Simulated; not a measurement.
**Zr3O: energy landscapes**

This session takes Zr3O and sets out to break the symmetry and see whether a relaxation comes back.

The COD entry's cell or inner coordinates are ideal or old and differ from later refinements, so a difference from it is no clean test against experiment.

Computed with an electronic-structure code (DFT PBEsol, scalar-relativistic, plane waves, PAW, unless a step's input says otherwise).

1 further run of the same task is left out (set aside as unsound or not needed).

### Step 1. Starting point

It takes space group P6_322 (No. 182, hexagonal). The conventional cell has a = 5.583 Å, b = 5.583 Å, c = 5.156 Å, α = 90.00°, β = 90.00°, γ = 120.00°. Zr (site symmetry 2) has 2 O at 2.25 Å in its first shell of neighbours. O (site symmetry 32) is surrounded by 6 Zr at 2.25 Å.

Structure file:

```
Zr O
1.0
     5.58339    0.00000    0.00000
    -2.79170    4.83536    0.00000
     0.00000    0.00000    5.15593
Zr O
6 2
Direct
  0.33939 0.00000 0.00000
  0.33939 0.33939 0.50000
  0.00000 0.33939 0.00000
  0.66061 0.00000 0.50000
  0.66061 0.66061 0.00000
  0.00000 0.66061 0.50000
  0.33333 0.66667 0.25000
  0.66667 0.33333 0.75000
```

This cell was relaxed beforehand with the same method: volume 17.40 Å³/atom, gap on the mesh none (metal).

### Step 2. Zero of the scan

input.yaml

```yaml
crystal:
  lattice:
    - [5.5833920735, 0.0, 0.0]
    - [-2.7916960368, 4.835359375, 0.0]
    - [0.0, 0.0, 5.155933081]
  atoms:
    - { symbol: Zr, position: [0.3393912947, 0.0, 0.0] }
    - { symbol: Zr, position: [0.3393912947, 0.3393912947, 0.5] }
    - { symbol: Zr, position: [0.0, 0.3393912947, 0.0] }
    - { symbol: Zr, position: [0.6606087053, 0.0, 0.5] }
    - { symbol: Zr, position: [0.6606087053, 0.6606087053, 0.0] }
    - { symbol: Zr, position: [0.0, 0.6606087053, 0.5] }
    - { symbol: O, position: [0.3333333333, 0.6666666667, 0.25] }
    - { symbol: O, position: [0.6666666667, 0.3333333333, 0.75] }
basis:
  ecutwfc: 420
kpoints:
  mp_grid: { grid: [6, 6, 8] }
hamiltonian:
  xc: pbesol
scf:
  occupations: { method: gaussian, width: 0.15 }
output:
  forces: true
  stress: true
  eigenvalues: true
  write_density: true
  write_potential: true
  elf: true
  volumetric_format: npy
```

Command:

```sh
dft run input.yaml --threads 2 --pin off --max-ram 5120MiB --backend cpu --events-out ev --progress --plain --runs-dir out
```

Log:

```text
Warning: RAYON_NUM_THREADS=2 ignored (pool sized by the plan → 2); use --threads N
Engine: dft, x86_64-unknown-linux-gnu
Pseudopotentials: kind: paw
Pseudopotential: Zr, paw, valence charge 12, recommended cutoff 420 eV (normal), Zr.paw
Pseudopotential: O, paw, valence charge 6, recommended cutoff 420 eV (normal), O.paw
Functional definition: PBEsol
  exchange = pbesol_x
  correlation = pbesol_c
Crystal: 8 atoms, lattice volume = 139.198 Å³
Basis set: ecut = 420 eV, 2765 PW (Γ), exchange–correlation on 80×80×72 points (8 copies of the dense FFT grid, shifted against one another)
Bands: 51, of which v1, the nominal top of the filled ones, is band 42 counted from 1 (41 counted from 0)
Symmetry: 12 space group operations
Space group: P6322 (ITA 182), of the structure as read, at distance tolerance 5.2e-5 Å
k-points: 35 of 288 (time reversal used)
Non-local potential: Zr, projectors of the file, l = 0: 3, l = 1: 2, l = 2: 2, l = 3: 2
Non-local potential: O, projectors of the file, l = 0: 2, l = 1: 2, l = 2: 1
PAW form: soft (Blöchl's): semilocal exchange-correlation on the pseudo side does not see the compensation charge
PAW frozen core: Zr, regenerated for the run's functional, and the local potential with it (the file was generated under x = pbe(κ = 0.804, μ = 0.2195149727645171), c = pbe(β = 0.06672455060314922))
PAW frozen core: O, regenerated for the run's functional, and the local potential with it (the file was generated under x = pbe(κ = 0.804, μ = 0.2195149727645171), c = pbe(β = 0.06672455060314922))
PAW one-centre angular grid: Zr, 590 points (default); XC on 64 Gauss nodes
PAW one-centre angular grid: O, 110 points (default); XC on 64 Gauss nodes
Initial density: superposition of atomic densities (neutral atoms: chi_scale 0, normalization atom), corrected by the library's trained network
Initial wavefunctions: pseudopotential atomic-orbital guess
Functional: x = pbesol(κ = 0.804, μ = 0.12345679012345678), c = pbesol(β = 0.046)
SCF iter   1: F=—  HF=-25900.210734 eV  |F-HF|=—  |Δ(HF+E_count)|=         —  Δρ=6.89e-3  dr2=6.04e-2  ethr=1.77e-3  ⟨swp⟩=5.4  Hψ=6914  notcnv=0
preconditioner: auto → Kerker (q_TF=auto, 2.508 Å⁻¹)  [metal: Δε(μ)=0.002 eV  Ē_g=4.999 eV  σ=0.150 eV  W_gap=0.01  n_scr=28 (ndim 8)  ℏωp=17.8 eV  f_vac=0.000  D(μ)=5.61/eV (n_scr^D=46)]
SCF iter   2: F=—  HF=-25900.201702 eV  |F-HF|=—  |Δ(HF+E_count)|=   9.03e-3  Δρ=3.46e-3  dr2=2.30e-2  ethr=7.19e-5  ⟨swp⟩=2.0  Hψ=2299  notcnv=0
SCF iter   3: F=—  HF=-25900.197528 eV  |F-HF|=—  |Δ(HF+E_count)|=   4.17e-3  Δρ=1.77e-3  dr2=4.74e-3  ethr=2.74e-5  ⟨swp⟩=2.0  Hψ=2274  notcnv=0
SCF iter   4: F=—  HF=-25900.196397 eV  |F-HF|=—  |Δ(HF+E_count)|=   1.13e-3  Δρ=3.69e-4  dr2=3.10e-4  ethr=5.64e-6  ⟨swp⟩=2.0  Hψ=2360  notcnv=0
SCF iter   5: F=—  HF=-25900.196319 eV  |F-HF|=—  |Δ(HF+E_count)|=   7.79e-5  Δρ=7.48e-5  dr2=5.97e-6  ethr=3.69e-7  ⟨swp⟩=2.9  Hψ=3330  notcnv=0
SCF iter   6: F=—  HF=-25900.196270 eV  |F-HF|=—  |Δ(HF+E_count)|=   4.90e-5  Δρ=2.33e-5  dr2=8.93e-7  ethr=7.11e-9  ⟨swp⟩=2.0  Hψ=2372  notcnv=0
SCF iter   7: F=-25900.196270 eV  HF=-25900.196270 eV  |F-HF|=6.66e-9  |Δ(HF+E_count)|=   1.51e-7  Δρ=4.48e-6  dr2=2.70e-8  ethr=1.19e-10  ⟨swp⟩=11.9  Hψ=12000  notcnv=0
SCF 1 converged in 7 iterations: F = -25900.196270 eV  dr2 = 2.70e-8
SCF converged after 7 iterations
Free energy (F): -25900.196270 eV
Harris-Foulkes:  -25900.196270 eV  (|F-HF|=6.66e-9)
Internal energy: -25900.132369 eV  (E = F + TS)
E sigma→0 (E₀):  -25900.164320 eV
Entropy (-TS):   -0.063901 eV (-7.988 meV/atom)
Fermi energy:    15.105384 eV
--- Per-component energies (eV) ---
  E_band       = -466.713064
  E_kinetic    = 2358.464020
  E_local      = -4276.618516  (includes V_loc(G=0)·N_el)
  E_nonlocal   = 584.763223
  E_hartree    = 1381.333751
  E_xc         = -1113.123636
  E_vxc        = -1335.383980  (∫ρ·V_xc dr)
  E_paw        = -17705.119841  (= ΣΔE_a)
  E_vpaw       = -560.610117  (= ΣTr[D̂ρ^β])
  E_aug_tail   = 0.005005  (compensation charges beyond the density's cutoff)
  E_ewald      = -7130.901275
  E_core_change = 1.064898  (= ΣΔE_core)
  E_smearing   = -0.063901  (= −TS)
  E_closure    = 0.000000  (closes the sum)
  Σ components = -25900.196270   (vs F -25900.196270, Δ=0.00e0)
--- Forces (eV/Å), atoms counted from 1 ---
  atom   1  Zr     0.02006759     0.00000000    -0.00000000
  atom   2  Zr     0.01003379     0.01737904     0.00000000
  atom   3  Zr    -0.01003379     0.01737904    -0.00000000
  atom   4  Zr    -0.02006759    -0.00000000     0.00000000
  atom   5  Zr    -0.01003379    -0.01737904     0.00000000
  atom   6  Zr     0.01003379    -0.01737904    -0.00000000
  atom   7  O     -0.00000000    -0.00000000    -0.00000000
  atom   8  O     -0.00000000     0.00000000     0.00000000
  max |Σ_I F_I| component: 2.99e-17 eV/Å
--- Stress (GPa, compression-positive) ---
       -0.003839      -0.000000      -0.000000
       -0.000000      -0.003839       0.000000
        0.000000       0.000000       0.083439
  P = ⅓ Tr σ = 0.0253 GPa (0.253 kbar)
--- Band table (eV; the first three rows and the last of 35) ---
  k-point 0: bands = ["-33.6033", "-33.4347", "-33.4188", "-33.4188", "-33.4042", "-33.4042", "-12.7974", "-11.9648", "-11.9312", "-11.8035", "-11.8035", "-11.7898", "-11.7898", "-11.7301", "-11.5823", "-11.5823", "-11.5159", "-11.5159", "-11.4883", "-11.2599", "-11.2599", "-11.1336", "-11.1336", "-11.1282", "-5.5241", "-4.4656", "7.7497", "8.2350", "8.2350", "8.4185", "8.4185", "8.7938", "10.4525", "13.3650", "13.6160", "13.6684", "13.7445", "13.7445", "14.1343", "14.1343", "15.2938", "15.7944", "15.7944", "15.8647", "15.9756", "15.9756", "16.4532", "16.4532", "17.0433", "17.0433", "17.7661"]
  k-point 1: bands = ["-33.5970", "-33.4413", "-33.4191", "-33.4174", "-33.4056", "-33.4039", "-12.7589", "-11.9413", "-11.9336", "-11.9279", "-11.9008", "-11.7492", "-11.7445", "-11.7284", "-11.6395", "-11.5481", "-11.5030", "-11.4660", "-11.4236", "-11.2532", "-11.2526", "-11.1728", "-11.1407", "-11.1349", "-5.4743", "-4.4984", "7.7764", "7.9592", "8.1017", "8.5057", "8.7076", "8.7167", "10.6294", "13.3505", "13.6574", "13.6963", "13.7219", "13.9363", "14.0066", "14.3177", "15.2258", "15.5884", "15.6752", "15.6965", "15.7775", "16.0865", "16.4798", "16.6337", "17.2027", "17.2406", "17.7203"]
  k-point 2: bands = ["-33.5791", "-33.4598", "-33.4182", "-33.4150", "-33.4079", "-33.4047", "-12.6487", "-12.0308", "-12.0067", "-11.9760", "-11.8725", "-11.8052", "-11.7998", "-11.7704", "-11.5439", "-11.5392", "-11.4880", "-11.3617", "-11.3408", "-11.2918", "-11.2329", "-11.2328", "-11.1550", "-11.1439", "-5.3378", "-4.5947", "7.7234", "7.8177", "7.8550", "8.5406", "8.7358", "8.9147", "11.0955", "13.2916", "13.6642", "13.8599", "13.8658", "13.9202", "14.2174", "14.5534", "15.0563", "15.3062", "15.4509", "15.4994", "15.5519", "15.7774", "16.4933", "17.0673", "17.3099", "17.4020", "17.7009"]
  k-point 34: bands = ["-33.4558", "-33.4558", "-33.4497", "-33.4497", "-33.4379", "-33.4379", "-12.4588", "-12.4588", "-11.9406", "-11.9406", "-11.8972", "-11.8972", "-11.5992", "-11.5992", "-11.4756", "-11.4756", "-11.3502", "-11.3502", "-11.3120", "-11.3120", "-11.2994", "-11.2994", "-11.2856", "-11.2856", "-4.9712", "-4.9712", "8.1428", "8.1428", "8.2077", "8.2077", "8.4370", "8.4370", "12.6852", "12.6852", "13.0642", "13.0642", "14.0657", "14.0657", "14.1238", "14.1238", "14.4922", "14.4922", "15.3551", "15.3551", "16.3612", "16.3612", "17.1101", "17.1101", "17.3126", "17.3126", "18.3073"]
```

Wall time 13 s (2 threads of AMD EPYC 7R43 (Zen 3), shared host); peak memory 0.54 GiB.

Density in a lattice plane of the grid's cell (edges 5.58 and 5.16 Å, at 0.333 of the third edge), which holds Zr and O.

Values in e/Å³, 12 rows by 12 columns:
```
3.96 2.58 0.54 0.21 0.19 0.18 0.21 0.42 0.63 0.43 0.65 2.82
1.23 0.67 0.24 0.19 0.18 0.18 0.35 1.73 3.75 1.68 0.46 0.72
0.25 0.22 0.18 0.22 0.25 0.22 0.48 3.37 7.07 3.27 0.51 0.22
0.18 0.19 0.24 0.66 1.20 0.71 0.44 1.75 3.75 1.66 0.36 0.18
0.19 0.21 0.54 2.61 3.92 2.79 0.59 0.44 0.63 0.41 0.21 0.18
0.20 0.22 0.84 3.81 3.11 3.81 0.88 0.20 0.18 0.17 0.18 0.20
0.19 0.19 0.51 2.62 3.92 2.76 0.55 0.16 0.14 0.15 0.17 0.19
0.18 0.17 0.21 0.63 1.20 0.72 0.24 0.15 0.14 0.15 0.17 0.19
0.25 0.19 0.15 0.19 0.25 0.22 0.17 0.15 0.14 0.15 0.17 0.22
1.23 0.64 0.21 0.16 0.18 0.18 0.17 0.15 0.14 0.15 0.25 0.73
3.96 2.59 0.51 0.19 0.19 0.19 0.17 0.15 0.14 0.16 0.61 2.79
2.94 3.66 0.84 0.22 0.20 0.20 0.18 0.17 0.18 0.19 0.98 3.84
```
Columns run along the first of these edges and rows up along the second, over one cell in 12 and 12 even steps from the bottom left corner. Atoms in the plane (fractional): Zr at (0.34, 0.50), Zr at (0.00, 0.00), O at (0.67, 0.75).

ELF in the same plane.

Values, 12 rows by 12 columns:
```
0.69 0.75 0.31 0.43 0.69 0.37 0.17 0.44 0.64 0.38 0.27 0.78
0.62 0.38 0.19 0.49 0.56 0.29 0.40 0.79 0.75 0.80 0.25 0.36
0.24 0.26 0.24 0.26 0.23 0.14 0.51 0.76 0.36 0.79 0.50 0.14
0.57 0.48 0.19 0.38 0.61 0.36 0.22 0.79 0.75 0.80 0.41 0.29
0.70 0.43 0.32 0.77 0.71 0.79 0.23 0.38 0.64 0.45 0.18 0.37
0.70 0.37 0.47 0.76 0.08 0.70 0.51 0.11 0.18 0.13 0.17 0.44
0.70 0.35 0.28 0.78 0.71 0.77 0.34 0.18 0.29 0.25 0.32 0.55
0.57 0.33 0.10 0.37 0.61 0.41 0.18 0.38 0.53 0.48 0.49 0.57
0.24 0.16 0.12 0.16 0.23 0.27 0.38 0.55 0.61 0.55 0.38 0.27
0.62 0.36 0.10 0.33 0.56 0.56 0.48 0.48 0.53 0.38 0.19 0.42
0.70 0.77 0.28 0.34 0.69 0.55 0.31 0.25 0.29 0.17 0.35 0.77
0.04 0.72 0.45 0.36 0.69 0.44 0.16 0.14 0.18 0.11 0.50 0.70
```
Columns run along the first of these edges and rows up along the second, over one cell in 12 and 12 even steps from the bottom left corner. Atoms in the plane (fractional): Zr at (0.34, 0.50), Zr at (0.00, 0.00), O at (0.67, 0.75).

Both are smooth fields of the valence electrons: close to the nuclei they are not physical.

Maxima of ELF outside the ion cores: 0.82 in the shell around O, 0.6 Å from O; 0.71 between the atoms, 1.8 Å from Zr.

Reference values: F = -25900.1963 eV; pressure 0.03 GPa; largest force 0.020 eV/Å; gap on the mesh none (metal).

### Step 3. Breaking the symmetry

All atoms moved at random, sigma 0.15 Å a component, cell strained at random, sigma 0.03. Displacements in the unstrained cell, with the mean shift removed:

```csv
atom,ux (Å),uy (Å),uz (Å)
Zr1,0.225,-0.185,-0.188
Zr2,-0.081,-0.356,0.172
Zr3,0.003,0.022,0.191
Zr4,-0.087,0.168,0.069
Zr5,-0.086,0.179,0.269
Zr6,0.147,0.051,-0.362
O7,-0.059,-0.050,-0.039
O8,-0.062,0.170,-0.111
```

Strain (xx, yy, zz, yz, xz, xy; engineering shear): (-0.0103, -0.0354, 0.0050, -0.0339, 0.0362, 0.0154).

### Step 4. Single point of the disturbed structure

input.yaml

```yaml
crystal:
  lattice:
    - [5.5256140833, 0.0429583395, 0.1009563741]
    - [-2.7256040283, 4.642472392, -0.1325533982]
    - [0.0932272536, -0.0875166174, 5.1819702549]
  atoms:
    - { symbol: Zr, position: [0.3606507884, -0.0381765955, -0.0364686703] }
    - { symbol: Zr, position: [0.2882001255, 0.2658555602, 0.5332868902] }
    - { symbol: Zr, position: [0.002732079, 0.3439235986, 0.037082995] }
    - { symbol: Zr, position: [0.6625015413, 0.034795086, 0.5133709902] }
    - { symbol: Zr, position: [0.6636598302, 0.6976123863, 0.0520781634] }
    - { symbol: Zr, position: [0.031525611, 0.6711565876, 0.4297193593] }
    - { symbol: O, position: [0.3175377221, 0.6563841481, 0.2424452766] }
    - { symbol: O, position: [0.6731923024, 0.3684492287, 0.7284849956] }
basis:
  ecutwfc: 420
kpoints:
  mp_grid: { grid: [6, 6, 8] }
hamiltonian:
  xc: pbesol
scf:
  occupations: { method: gaussian, width: 0.15 }
output:
  forces: true
  stress: true
  eigenvalues: true
  write_density: true
  write_potential: true
  elf: true
  volumetric_format: npy
```

Command:

```sh
dft run input.yaml --threads 2 --pin off --max-ram 5120MiB --backend cpu --events-out ev --progress --plain --runs-dir out
```

Log, cut to the lines that bear on the results:

```text
Warning: RAYON_NUM_THREADS=2 ignored (pool sized by the plan → 2); use --threads N
[...]
Pseudopotentials: kind: paw
Pseudopotential: Zr, paw, valence charge 12, recommended cutoff 420 eV (normal), Zr.paw
Pseudopotential: O, paw, valence charge 6, recommended cutoff 420 eV (normal), O.paw
Functional definition: PBEsol
[...]
Crystal: 8 atoms, lattice volume = 133.453 Å³
[...]
  atom   5  Zr     3.33747066    -1.84942683    -3.01733565
  atom   6  Zr    -5.74348930     0.07366220     6.21388386
  atom   7  O      4.83570184     1.27030986     0.53676515
  atom   8  O      0.06344075     0.71223916     1.55898250
[...]
--- Stress (GPa, compression-positive) ---
       25.852511      -3.972121      -7.599426
       -3.972121      14.143917       3.916848
       -7.599426       3.916848      16.194372
  P = ⅓ Tr σ = 18.7303 GPa (187.303 kbar)
--- Band table (eV; the first three rows and the last of 148) ---
[...]
```

It took 61 s on 2 threads of AMD EPYC 7R43 (Zen 3), shared host; peak memory 0.93 GiB.

Density in a lattice plane of the grid's cell (edges 5.53 and 5.18 Å, at 0.671 of the third edge), which holds Zr and O.

Ten even steps from '0' (0.09 e/Å³) to '9' (6.96 e/Å³):
```
000000000000013443200000
000000000000001111000000
000000000000000000000000
000000000000000000000000
000000000000000000000000
000000000000000000000000
000000000000000000000000
332100000000000000000012
555310000000000000000135
545420000000000000000135
555421111000000000000135
454311244310000000000013
221112589731000000000001
000002599741000111000000
000001356421013343100000
000000111110135555310000
000000000000145555420000
000000000000135555410000
```
Columns run along the first of these edges and rows up along the second, over one cell in 24 and 18 even steps from the bottom left corner. Atoms in the plane (fractional): Zr at (0.66, 0.05), Zr at (0.03, 0.43), O at (0.32, 0.24).

ELF in the same plane.

Ten even steps from '0' (0.04) to '9' (0.81):
```
654321112222379999951025
443322223443235787410013
233333345665321221000012
123344456777531100000011
012345667777653110000000
011124566665543211000000
554212344443333321000014
999741122211233442100269
879972011100124565202699
215973134321125787413798
436963589863224687522698
999745999997322355532379
775338965798411222222135
331149954798214565322223
542248998994258999742345
875324789852489768973368
975311244421697326984258
875210011111698658973137
```
Columns run along the first of these edges and rows up along the second, over one cell in 24 and 18 even steps from the bottom left corner. Atoms in the plane (fractional): Zr at (0.66, 0.05), Zr at (0.03, 0.43), O at (0.32, 0.24).

Both are smooth fields of the valence electrons: close to the nuclei they are not physical.

Maxima of ELF outside the ion cores: 0.84 in the shell around O, 0.6 Å from O; 0.82 beside O, off the lines to its neighbours, 0.6 Å from O; 0.75 between the atoms, 1.7 Å from Zr.

(Part 1 of 3 ends here.)
